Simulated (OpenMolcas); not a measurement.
# Rh⁴⁺ among point charges: CASSCF and CASPT2 levels and susceptibility, part 2 of 2

How does a field of 6 point charges split the states of Rh⁴⁺, and what χT follows?

OpenMolcas 26.06; ANO-RCC-VDZP, DKH2, active space 5 electrons in 5 orbitals (4d), orbitals: per spin and parity. Surroundings: 6 point charges of -1.7 e arranged as a tetragonal octahedron (D4h), 1.87 Å from the ion, with the axial distance 1.945 Å.

## Step 7: CASPT2: IPEA 0.25, imaginary shift 0.1 (closed shells correlated: 4s 4p)

Contents of a.inp:

```
>>> COPY JOB001 $Project.JobIph
&CASPT2
Multistate=1 1
Frozen=8 6
IPEA=0.25
Imaginary=0.1
MaxIter=60
WThr=0.0 0.3 0.05
PrWF=0.5
NoMix
>>> COPY JOB002 $Project.JobIph
&CASPT2
Multistate=24 1 2 3 4 5 6 7 8 9 10 11 12 13 14 15 16 17 18 19 20 21 22
23 24
NoMult
Frozen=8 6
IPEA=0.25
Imaginary=0.1
MaxIter=60
WThr=0.0 0.3 0.05
PrWF=0.5
NoMix
>>> COPY JOB003 $Project.JobIph
&CASPT2
Multistate=75 1 2 3 4 5 6 7 8 9 10 11 12 13 14 15 16 17 18 19 20 21 22
23 24 25 26 27 28 29 30 31 32 33 34 35 36 37 38 39 40 41 42 43 44 45 46
47 48 49 50 51 52 53 54 55 56 57 58 59 60 61 62 63 64 65 66 67 68 69 70
71 72 73 74 75
NoMult
Frozen=8 6
IPEA=0.25
Imaginary=0.1
MaxIter=60
WThr=0.0 0.3 0.05
PrWF=0.5
NoMix
```

Command:

```
$ OMP_NUM_THREADS=1 MOLCAS_MEM=1689 MOLCAS_PROJECT=a pymolcas a.inp > a.log
```

Output:

```text
Orbital specifications:
      -----------------------

      Symmetry species                           1   2
                                                ag  au
      Frozen orbitals                            8   6
      Inactive orbitals                          1   3
      Active orbitals                            5   0
      Secondary orbitals                         7  13
      Deleted orbitals                           0   0
      Number of basis functions                 21  22
Type of calculation                        SS-CASPT2
      Fock operator                              state-specific
      IPEA shift                                 0.25
      Real shift                                 0.00
      Imaginary shift                            0.10
      The input orbitals will be transformed to quasi-canonical
Reference energy:       -4788.3667238351
      E2 (Non-variational):      -0.2358849285
      Shift correction:          -0.0000987711
      E2 (Variational):          -0.2359836995
      Total energy:           -4788.6027075347
      Residual norm:              0.0000001593
      Reference weight:           0.95529
      Contributions to the CASPT2 correlation energy
      Active & Virtual Only:         -0.0512302064
      One Inactive Excited:          -0.1201605273
      Two Inactive Excited:          -0.0644941947
::    CASPT2 Root  1     Total energy:  -4788.60270753
Orbital specifications:
      -----------------------

      Symmetry species                           1   2
                                                ag  au
      Frozen orbitals                            8   6
      Inactive orbitals                          1   3
      Active orbitals                            5   0
      Secondary orbitals                         7  13
      Deleted orbitals                           0   0
      Number of basis functions                 21  22
Type of calculation                        SS-CASPT2
      Fock operator                              state-specific
      IPEA shift                                 0.25
      Real shift                                 0.00
      Imaginary shift                            0.10
      The input orbitals will be transformed to quasi-canonical
Reference energy:       -4788.2538589368
      E2 (Non-variational):      -0.2439435626
      Shift correction:          -0.0001063597
      E2 (Variational):          -0.2440499224
      Total energy:           -4788.4979088592
      Residual norm:              0.0000002797
      Reference weight:           0.95401
      Contributions to the CASPT2 correlation energy
      Active & Virtual Only:         -0.0549374549
      One Inactive Excited:          -0.1208992065
      Two Inactive Excited:          -0.0681069013
Reference energy:       -4788.2521590945
      E2 (Non-variational):      -0.2465992302
      Shift correction:          -0.0001180337
      E2 (Variational):          -0.2467172639
      Total energy:           -4788.4988763584
      Residual norm:              0.0000004684
      Reference weight:           0.95276
      Contributions to the CASPT2 correlation energy
      Active & Virtual Only:         -0.0560350980
      One Inactive Excited:          -0.1221394527
      Two Inactive Excited:          -0.0684246795
::    CASPT2 Root  1     Total energy:  -4788.49790886
::    CASPT2 Root  2     Total energy:  -4788.49887636
::    CASPT2 Root  3     Total energy:  -4788.49887635
::    CASPT2 Root  4     Total energy:  -4788.48420086
::    CASPT2 Root  5     Total energy:  -4788.48420086
::    CASPT2 Root  6     Total energy:  -4788.47941260
::    CASPT2 Root  7     Total energy:  -4788.47524903
::    CASPT2 Root  8     Total energy:  -4788.47432955
::    CASPT2 Root  9     Total energy:  -4788.47366458
::    CASPT2 Root 10     Total energy:  -4788.46049510
::    CASPT2 Root 11     Total energy:  -4788.46049510
::    CASPT2 Root 12     Total energy:  -4788.45663282
::    CASPT2 Root 13     Total energy:  -4788.45065375
::    CASPT2 Root 14     Total energy:  -4788.44882305
::    CASPT2 Root 15     Total energy:  -4788.43338547
::    CASPT2 Root 16     Total energy:  -4788.43338546
::    CASPT2 Root 17     Total energy:  -4788.43134898
::    CASPT2 Root 18     Total energy:  -4788.39235406
::    CASPT2 Root 19     Total energy:  -4788.39235406
::    CASPT2 Root 20     Total energy:  -4788.39151743
::    CASPT2 Root 21     Total energy:  -4788.38894400
::    CASPT2 Root 22     Total energy:  -4788.38149883
::    CASPT2 Root 23     Total energy:  -4788.37030112
::    CASPT2 Root 24     Total energy:  -4788.37030113
Orbital specifications:
      -----------------------

      Symmetry species                           1   2
                                                ag  au
      Frozen orbitals                            8   6
      Inactive orbitals                          1   3
      Active orbitals                            5   0
      Secondary orbitals                         7  13
      Deleted orbitals                           0   0
      Number of basis functions                 21  22
Type of calculation                        SS-CASPT2
      Fock operator                              state-specific
      IPEA shift                                 0.25
      Real shift                                 0.00
      Imaginary shift                            0.10
      The input orbitals will be transformed to quasi-canonical
Reference energy:       -4788.2108592429
      E2 (Non-variational):      -0.2452350516
      Shift correction:          -0.0001025168
      E2 (Variational):          -0.2453375684
      Total energy:           -4788.4561968113
      Residual norm:              0.0000003972
      Reference weight:           0.95426
      Contributions to the CASPT2 correlation energy
      Active & Virtual Only:         -0.0543509064
      One Inactive Excited:          -0.1234876697
      Two Inactive Excited:          -0.0673964755
Reference energy:       -4788.2080014077
      E2 (Non-variational):      -0.2448183458
      Shift correction:          -0.0001020095
      E2 (Variational):          -0.2449203553
      Total energy:           -4788.4529217630
      Residual norm:              0.0000003667
      Reference weight:           0.95438
      Contributions to the CASPT2 correlation energy
      Active & Virtual Only:         -0.0538429708
      One Inactive Excited:          -0.1240769697
      Two Inactive Excited:          -0.0668984053
::    CASPT2 Root  1     Total energy:  -4788.45619681
::    CASPT2 Root  2     Total energy:  -4788.45292176
::    CASPT2 Root  3     Total energy:  -4788.45292177
::    CASPT2 Root  4     Total energy:  -4788.43830686
::    CASPT2 Root  5     Total energy:  -4788.43419799
::    CASPT2 Root  6     Total energy:  -4788.43401545
::    CASPT2 Root  7     Total energy:  -4788.43401545
::    CASPT2 Root  8     Total energy:  -4788.43228749
::    CASPT2 Root  9     Total energy:  -4788.42988255
::    CASPT2 Root 10     Total energy:  -4788.42988255
::    CASPT2 Root 11     Total energy:  -4788.42517594
::    CASPT2 Root 12     Total energy:  -4788.42467770
::    CASPT2 Root 13     Total energy:  -4788.41475400
::    CASPT2 Root 14     Total energy:  -4788.41030592
::    CASPT2 Root 15     Total energy:  -4788.41034287
::    CASPT2 Root 16     Total energy:  -4788.41034287
::    CASPT2 Root 17     Total energy:  -4788.41184698
::    CASPT2 Root 18     Total energy:  -4788.41098314
::    CASPT2 Root 19     Total energy:  -4788.40807407
::    CASPT2 Root 20     Total energy:  -4788.40807407
::    CASPT2 Root 21     Total energy:  -4788.40207702
::    CASPT2 Root 22     Total energy:  -4788.39510553
::    CASPT2 Root 23     Total energy:  -4788.39510553
::    CASPT2 Root 24     Total energy:  -4788.38852425
::    CASPT2 Root 25     Total energy:  -4788.38164743
::    CASPT2 Root 26     Total energy:  -4788.38331011
::    CASPT2 Root 27     Total energy:  -4788.38428392
::    CASPT2 Root 28     Total energy:  -4788.38185981
::    CASPT2 Root 29     Total energy:  -4788.38185981
::    CASPT2 Root 30     Total energy:  -4788.37714466
```

Time for this run: 6.9 s (1 thread of Arm Neoverse V1, shared host).

SS-CASPT2: lowest energy less the reference's lowest, -0.2360 hartree; reference weights 0.945 to 0.955.

Spin-free states, with their symmetry labels:

```
state  degeneracy  E (cm-1)  free-ion L (%)
  6A1           1         0         S (100)
   4E           2     22788          G (67)
  4A2           1     23001          G (67)
   4E           2     26009          G (87)
  4B2           1     27060          G (95)
  4B1           1     27974          G (99)
  4A1           1     28176         G (100)
  4A1           1     28322         G (100)
   4E           2     31212          D (82)
  4B2           1     32060          D (91)
  2B2           1     32155          I (45)
   2E           2     32874          I (48)
  4B1           1     33372          D (98)
  4A1           1     33774         D (100)
  2B1           1     36082          I (70)
  2A2           1     36984          I (74)
   2E           2     37024          I (74)
   4E           2     37162          P (67)
  2B2           1     37403          I (70)
  4A2           1     37609          P (67)
   2E           2     37931          I (73)
  2B1           1     38964          I (77)
  2A1           1     39073          I (80)
  2A1           1     41251         I (100)
```

With spin-orbit coupling:

```csv
E (cm-1),Degeneracy,Label,2S+1,g
0,2,E1/2,6,2.00 5.99 5.99
0,2,E3/2,6,1.30 1.30 5.64
3,2,E3/2,6,1.30 1.30 9.64
22030,2,E3/2,4,1.47 2.81 2.81
22420,2,E1/2,4,3.08 3.99 3.99
22630,2,E1/2,4,0.96 2.87 2.87
22710,2,E3/2,4,2.30 2.30 3.41
22980,2,E3/2,4,0.71 0.71 3.97
23310,2,E1/2,4,1.86 2.97 2.97
25330,2,E3/2,4,2.09 2.09 2.30
25670,2,E3/2,4,1.74 3.96 3.96
25940,2,E1/2,4,0.80 0.80 5.07
26540,2,E1/2,4,0.37 0.37 8.74
27120,2,E1/2,4,0.43 0.43 6.78
27130,2,E3/2,4,2.41 5.26 5.26
27850,2,E3/2,4,0.88 3.53 3.53
27860,2,E1/2,4,1.71 1.71 2.91
28040,2,E3/2,4,0.08 0.08 6.15
28160,2,E1/2,4,0.03 1.90 1.90
28340,2,E3/2,4,0.12 0.12 5.35
28370,2,E1/2,4,2.06 3.68 3.68
30180,2,E1/2,4,2.56 2.56 4.25
30760,2,E1/2,4,0.85 2.77 2.77
30930,2,E3/2,4,1.34 2.61 2.61
```

Powder χT (cm³ K/mol): 4.23 at 2 K, 4.33 at 5 K, 4.35 at 10 K, 4.36 at 20 K, 4.36 at 50 K, 4.36 at 100 K, 4.36 at 150 K, 4.36 at 200 K, 4.36 at 250 K, 4.36 at 300 K.

## Step 8: The methods side by side

A. CASSCF
B. SS-CASPT2, IPEA 0.25, imaginary shift 0.1 (closed shells correlated: 4s 4p)

```
method  ground state  first gap with spin-orbit (cm-1)  χT at 300 K
     A           6A1                               1.2         4.36
     B           6A1                               0.4         4.36
```

## Step 9: What came out

This closing draws on all 2 parts.

| quantity | value |
| --- | --- |
| method | SS-CASPT2, IPEA 0.25, imaginary shift 0.1 (closed shells correlated: 4s 4p) |
| spin-free ground state | 6A1, 1-fold in its orbital part |
| lowest level | 2-fold E1/2, g = 2.00, 5.99, 5.99 |
| next level | 0.4 cm⁻¹ |
| χT at 300 K | 4.36 cm³ K/mol |
| effective moment at 300 K | 5.91 μB |

Cost by method:

```
                                              method  time of its own steps  time with the reference
                                           A. CASSCF                   25 s                     25 s
B. SS-CASPT2, IPEA 0.25, imaginary shift 0.1, +4s 4p                  6.9 s                     32 s
```

Times are of one thread on a shared host.

In words: The spin-free ground state (6A1) comes to 100 % from free-ion S terms and keeps the highest spin of the shell. χT at 300 K is 4.36, against 4.39 cm³ K/mol for the spin alone, as a half-filled shell (L = 0) has no orbital moment. An active space of the d shell alone favours high spin; real ions in strong fields can be low spin. The field of point charges can differ much from that of real complexes. With metal d orbitals alone active, the gaps between spin states are rough; where two lie within a few thousand cm-1, their order is open. Point charges carry no covalency, so the field is a model and not that of real ligands.
